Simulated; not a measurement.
# Ba2ZnWO6 (Fm-3m): single point, by script

The task is a single point, for Ba2ZnWO6 (Fm-3m).

Computed with the Python package of the program. Level of theory: DFT PBEsol, plane waves, PAW.

## Step 1: The structure

It takes space group Fm-3m (No. 225, cubic). The conventional cell has a = 8.118 Å, b = 8.118 Å, c = 8.118 Å, α = 90.00°, β = 90.00°, γ = 90.00°. Ba (site symmetry -43m) is surrounded by 12 O at 2.88 Å. Zn (site symmetry m-3m) is surrounded by 6 O at 2.24 Å. W (site symmetry m-3m) has 6 O at 1.82 Å as nearest neighbours. O (site symmetry 4mm) has 1 W at 1.82 Å and 1 Zn at 2.24 Å as nearest neighbours.

No structure file is read: the coordinates are typed or built in the script.

## Step 2: The script

File run_scf.py:

```python
"""SCF run for Ba2ZnWO6."""

from collections import Counter
from pathlib import Path
import warnings

import dft
from ase import Atoms
from ase.data import atomic_numbers
import numpy as np
import spglib

warnings.simplefilter("ignore", dft.DeckWarning)

atoms = Atoms(
    ["Ba", "Ba", "Zn", "W", "O", "O", "O", "O", "O", "O"],
    scaled_positions=[
        (0.25, 0.25, 0.25),
        (0.75, 0.75, 0.75),
        (0.5, 0.5, 0.5),
        (0.0, 0.0, 0.0),
        (0.776, 0.224, 0.224),
        (0.224, 0.776, 0.224),
        (0.224, 0.776, 0.776),
        (0.776, 0.224, 0.776),
        (0.224, 0.224, 0.776),
        (0.776, 0.776, 0.224),
    ],
    cell=[
        (0.0, 4.059, 4.059),
        (4.059, 0.0, 4.059),
        (4.059, 4.059, 0.0),
    ],
    pbc=True,
)
crystal = dft.Crystal.from_ase(atoms)

# the calculation
calc = crystal.calculation()
calc = calc.occupations("fixed").kpoints(4)
calc = calc.functional("pbesol").forces()
calc = calc.density()
calc = calc.potential()
calc = calc.electron_localization_function()
calc = calc.output_files(volumetric_format="npy")
session = calc.session()
planned = session.plan(threads=1)
out = planned.execute()
summary = out.report

energy = summary["free_energy_ev"]
print("Ba2ZnWO6: {:.6f} eV = {:.6f} Ry = {:.6f} Ha".format(energy, energy / 13.605693, energy / 27.211386))
print("Fermi level {:.4f} eV, {} k-points, {} symmetry operations".format(summary["fermi_energy_ev"], summary["n_kpoints"], summary["n_symmetry_ops"]))

# forces, one row an atom
print("forces (eV/A)")
for site, force in zip(out.lattice.sites, summary["forces_ev_ang"]):
    print(f"  {site.symbol:2s} {force[0]:9.4f} {force[1]:9.4f} {force[2]:9.4f}")

folder = Path(out.write_results("fields"))
print("densities in e/A^3, potentials in eV, ELF without unit")
for name in sorted(p.name for p in folder.glob("*.npy")):
    field = np.load(folder / name)
    print(f"{name:16s} {str(field.shape):16s} min {field.min():10.4f}  mean {field.mean():10.4f}  max {field.max():10.4f}")

told = Counter((n["data"]["severity"], n["data"]["kind"]) for n in out.notices if n["event"] == "notice")
for (severity, kind), count in sorted(told.items()):
    print(f"{severity:8s} {kind} x{count}")

rho = out.density()
total = sum(ch.density_e_per_ang3 for ch in rho.channels[:2]) if len(rho.channels) < 3 else rho.channels[0].density_e_per_ang3
print("grid", rho.dims, "electrons", round(float(total.mean() * rho.cell_volume_ang3), 4))
profile = total.mean(axis=(1, 2))
print("planar average along grid axis 0 (e/A^3):")
print(np.array2string(profile[:: max(len(profile) // 16, 1)], precision=4))

spg_cell = (out.lattice.cell_ang, [s.position_frac for s in out.lattice.sites], [atomic_numbers[s.symbol] for s in out.lattice.sites])
# space group as spglib finds it
found = spglib.get_symmetry_dataset(spg_cell, symprec=1e-3)
print(found.international, found.number, "point group", found.pointgroup)
for site, letter, group in zip(out.lattice.sites, found.wyckoffs, found.site_symmetry_symbols):
    print(f"  {site.symbol:2s} Wyckoff {letter}  site symmetry {group}")
```

## Step 3: The run

The run is started by

```console
> python run_scf.py
```

Log:

```text
Ba2ZnWO6: -28636.229413 eV = -2104.724060 Ry = -1052.362030 Ha
Fermi level 9.9875 eV, 8 k-points, 48 symmetry operations
forces (eV/A)
  Ba   -0.0000    0.0000    0.0000
  Ba   -0.0000   -0.0000   -0.0000
  Zn    0.0000   -0.0000   -0.0000
  W     0.0000   -0.0000    0.0000
  O     5.1172   -0.0000    0.0000
  O     0.0000    5.1172    0.0000
  O    -5.1172    0.0000    0.0000
  O    -0.0000   -5.1172    0.0000
  O     0.0000    0.0000    5.1172
  O     0.0000    0.0000   -5.1172
densities in e/A^3, potentials in eV, ELF without unit
elf.npy          (40, 40, 40)     min     0.0000  mean     0.3362  max     0.8820
rho.npy          (40, 40, 40)     min     0.0330  mean     0.6131  max    46.5365
v_es.npy         (40, 40, 40)     min   -66.6439  mean     5.3543  max    15.1459
v_tot.npy        (40, 40, 40)     min   -99.3674  mean    -6.0134  max     8.4229
audit    band_cg_iterations x1
audit    preconditioner_resolved x1
grid (40, 40, 40) electrons 82.0
planar average along grid axis 0 (e/A^3):
[0.4759 0.5047 0.5803 0.7513 0.9258 0.8978 0.6653 0.4319 0.3409 0.4705
 0.6487 0.4705 0.3409 0.4319 0.6653 0.8978 0.9258 0.7513 0.5803 0.5047]
Fm-3m 225 point group m-3m
  Ba Wyckoff c  site symmetry -43m
  Ba Wyckoff c  site symmetry -43m
  Zn Wyckoff b  site symmetry m-3m
  W  Wyckoff a  site symmetry m-3m
  O  Wyckoff e  site symmetry 4m.m
  O  Wyckoff e  site symmetry 4m.m
  O  Wyckoff e  site symmetry 4m.m
  O  Wyckoff e  site symmetry 4m.m
  O  Wyckoff e  site symmetry 4m.m
  O  Wyckoff e  site symmetry 4m.m
```

It took 6 s on 1 thread of Arm Neoverse V1, shared host; peak memory 0.48 GiB.

Lines on the test bed's own set-up are left out of the output.

A comment line of the script is reworded here; the code is as run.

## Step 4: Size and end state of the run

The report of the run holds:

```
                                                                  item         value
                                                     SCF cycles in all             8
                                                       k-points solved             8
                                                           plane waves          2685
                                                                 bands            51
                                                     valence electrons            82
                                                      free energy (eV)  -28636.22941
                                                      Fermi level (eV)         9.988
lowest empty less highest filled level on the mesh, by band count (eV)         3.748
```

## Step 5: Density on the grid

Axes a, b and c in the maps are those of this run's conventional cell (a, b, c = 8.118, 8.118, 8.118 Å).

Density in a lattice plane of the grid's cell (edges 8.12 and 8.12 Å, at 0.000 of the third edge), which holds Zn and W and O.

Ten even steps from '0' (0.03 e/Å³) to '9' (37.38 e/Å³):
```
110001000000200000010001
000000000000000000000000
000000000000000000000000
110000000000000000000001
110000000001110000000001
000000000001110000000000
000000000000000000000000
000000000000000000000000
200000010001110001000000
940000111001010011100004
200000010001110001000000
000000000000000000000000
000000000000000000000000
000000000001110000000000
110000000001110000000001
110000000000000000000001
000000000000000000000000
000000000000000000000000
110001000000200000010001
010011100004940000111001
```
Columns run along the first of these edges and rows up along the second, over one cell in 24 and 20 even steps from the bottom left corner. Atoms in the plane (fractional): Zn at (0.00, 0.50), Zn at (0.50, 0.00), W at (0.00, 0.00), W at (0.50, 0.50), O at (0.22, 0.00), O at (0.72, 0.50), O at (0.28, 0.50), O at (0.78, 0.00), O at (0.00, 0.22), O at (0.50, 0.72), O at (0.00, 0.78), O at (0.50, 0.28).

ELF in the same plane.

Ten even steps from ' ' (0.00) to '@' (0.82):
```
##%%++==@@@@@@@@**....      ....**@@@@@@@@==++%%
==--..::**%%@@##--..............--##@@%%**::..--
%%%%**::..::--..  ..::--==--::..  ..--::..::**%%
++%%@@++          --%%@@@@@@%%--          ++@@%%
++%%@@**..      ..**@@%%++%%@@**..      ..**@@%%
@@@@%%--          ++@@%%++%%@@++          --%%@@
==--::..  ..--::..::**%%%%%%**::..::--..  ..::--
........--##@@%%**::..--==--..::**%%@@##--......
    ....**@@@@@@@@==++%%##%%++==@@@@@@@@**....  
    ....##@@++--@@==**++  ++**==@@--++@@##....  
    ....**@@@@@@@@==++%%##%%++==@@@@@@@@**....  
........--##@@%%**::..--==--..::**%%@@##--......
==--::..  ..--::..::**%%%%%%**::..::--..  ..::--
@@@@%%--          ++@@%%++%%@@++          --%%@@
++%%@@**..      ..**@@%%++%%@@**..      ..**@@%%
++%%@@++          --%%@@@@@@%%--          ++@@%%
%%%%**::..::--..  ..::--==--::..  ..--::..::**%%
==--..::**%%@@##--..............--##@@%%**::..--
##%%++==@@@@@@@@**....      ....**@@@@@@@@==++%%
  ++**==@@--++@@##....      ....##@@++--@@==**++
```
Columns run along the first of these edges and rows up along the second, over one cell in 24 and 20 even steps from the bottom left corner. Atoms in the plane (fractional): Zn at (0.00, 0.50), Zn at (0.50, 0.00), W at (0.00, 0.00), W at (0.50, 0.50), O at (0.22, 0.00), O at (0.72, 0.50), O at (0.28, 0.50), O at (0.78, 0.00), O at (0.00, 0.22), O at (0.50, 0.72), O at (0.00, 0.78), O at (0.50, 0.28).

Both are smooth fields of the valence electrons: close to the nuclei they are not physical.

The highest ELF values outside the cores: 0.83 beside O, off the lines to its neighbours, 0.6 Å from O.

## Step 6: Again, from the shell

Run from a file, the same calculation prints its log.

File input.yaml:

```yaml
crystal:
  lattice:
    - [0.0, 4.059, 4.059]
    - [4.059, 0.0, 4.059]
    - [4.059, 4.059, 0.0]
  atoms:
    - { symbol: Ba, position: [0.25, 0.25, 0.25] }
    - { symbol: Ba, position: [0.75, 0.75, 0.75] }
    - { symbol: Zn, position: [0.5, 0.5, 0.5] }
    - { symbol: W, position: [0.0, 0.0, 0.0] }
    - { symbol: O, position: [0.776, 0.224, 0.224] }
    - { symbol: O, position: [0.224, 0.776, 0.224] }
    - { symbol: O, position: [0.224, 0.776, 0.776] }
    - { symbol: O, position: [0.776, 0.224, 0.776] }
    - { symbol: O, position: [0.224, 0.224, 0.776] }
    - { symbol: O, position: [0.776, 0.776, 0.224] }
kpoints:
  mp_grid: { grid: [4, 4, 4] }
hamiltonian:
  xc: pbesol
scf:
  occupations: { method: fixed }
output:
  write_density: true
  write_potential: true
  volumetric_format: npy
  elf: true
  forces: true
```

The run is started by

```console
> dft run input.yaml --threads 1 --pin off --max-ram 3072MiB --backend cpu --events-out ev --progress --plain --runs-dir out
```

Log (excerpt; [...] marks lines left out):

```text
Warning: RAYON_NUM_THREADS=1 ignored (pool sized by the plan → 1); use --threads N
[...]
Pseudopotentials: kind: paw
Pseudopotential: Ba, paw, valence charge 10, recommended cutoff 420 eV (normal), Ba.paw
Pseudopotential: Zn, paw, valence charge 12, recommended cutoff 420 eV (normal), Zn.paw
Pseudopotential: W, paw, valence charge 14, recommended cutoff 420 eV (normal), W.paw
Pseudopotential: O, paw, valence charge 6, recommended cutoff 420 eV (normal), O.paw
Functional definition: PBEsol
[...]
Crystal: 10 atoms, lattice volume = 133.748 Å³
Basis set: ecut = 420 eV, 2685 PW (Γ), exchange–correlation on 80×80×80 points (8 copies of the dense FFT grid, shifted against one another)
Bands: 51, of which v1, the nominal top of the filled ones, is band 41 counted from 1 (40 counted from 0)
Symmetry: 48 space group operations
Space group: Fm-3m (ITA 225), of the structure as read, at distance tolerance 5.1e-5 Å
k-points: 8 of 64
[...]
SCF iter   1: F=—  HF=-28636.313480 eV  |F-HF|=—  |Δ(HF+E_count)|=         —  Δρ=1.71e-2  dr2=3.27e-1  ethr=1.77e-3  ⟨swp⟩=4.8  Hψ=1491  notcnv=0  defer=53
[...]
SCF iter   8: F=-28636.229413 eV  HF=-28636.229413 eV  |F-HF|=3.68e-9  |Δ(HF+E_count)|=   2.92e-8  Δρ=2.86e-6  dr2=1.05e-8  ethr=1.22e-10  ⟨swp⟩=18.4  Hψ=3784  notcnv=0
[...]
SCF converged after 8 iterations
Free energy (F): -28636.229413 eV
[...]
E sigma→0 (E₀):  -28636.229413 eV
Fermi energy:    9.987517 eV
[...]
--- Forces (eV/Å), atoms counted from 1 ---
  atom   1  Ba    -0.00000000     0.00000000    -0.00000000
  atom   2  Ba     0.00000000    -0.00000000    -0.00000000
  atom   3  Zn     0.00000000    -0.00000000    -0.00000000
  atom   4  W      0.00000000    -0.00000000    -0.00000000
  atom   5  O      5.11724527     0.00000000    -0.00000000
  atom   6  O      0.00000000     5.11724527     0.00000000
  atom   7  O     -5.11724527     0.00000000     0.00000000
  atom   8  O     -0.00000000    -5.11724527     0.00000000
[...]
--- Band table (eV; the first three rows and the last of 8) ---
[...]
```

It took 5.5 s on 1 thread of Arm Neoverse V1, shared host; peak memory 0.41 GiB.

Script and command line differ by 0.000 meV in the energy.

## Step 7: Results

| quantity | value |
| --- | --- |
| free energy | -28636.2294 eV (-2863.6229 eV/atom) |
| gap on the mesh | 3.75 eV |
| largest force | 5.117 eV/Å |
| highest ELF outside the cores | 0.83, beside O, off the lines to its neighbours |

On the mesh the gap is 3.75 eV; the true edges may lie between its points. Spin-orbit coupling is missing; it shifts edges that sit on the heavy atoms' p or d states. Forces reach 5.12 eV/Å, so the atoms aren't at rest. Caveats:
- The run is spin-unpolarised.
- Under fixed occupations the level called the Fermi level is the highest filled one on the SCF mesh; off the mesh a filled band can lie a little above it.
- An absolute Fermi energy rests on an arbitrary zero of the periodic potential and has no direct meaning.
- Spin-orbit coupling, which matters for elements this heavy, is left out.
- The fields are valence quantities on the plane-wave grid; their values near the nuclei depend on the potentials.
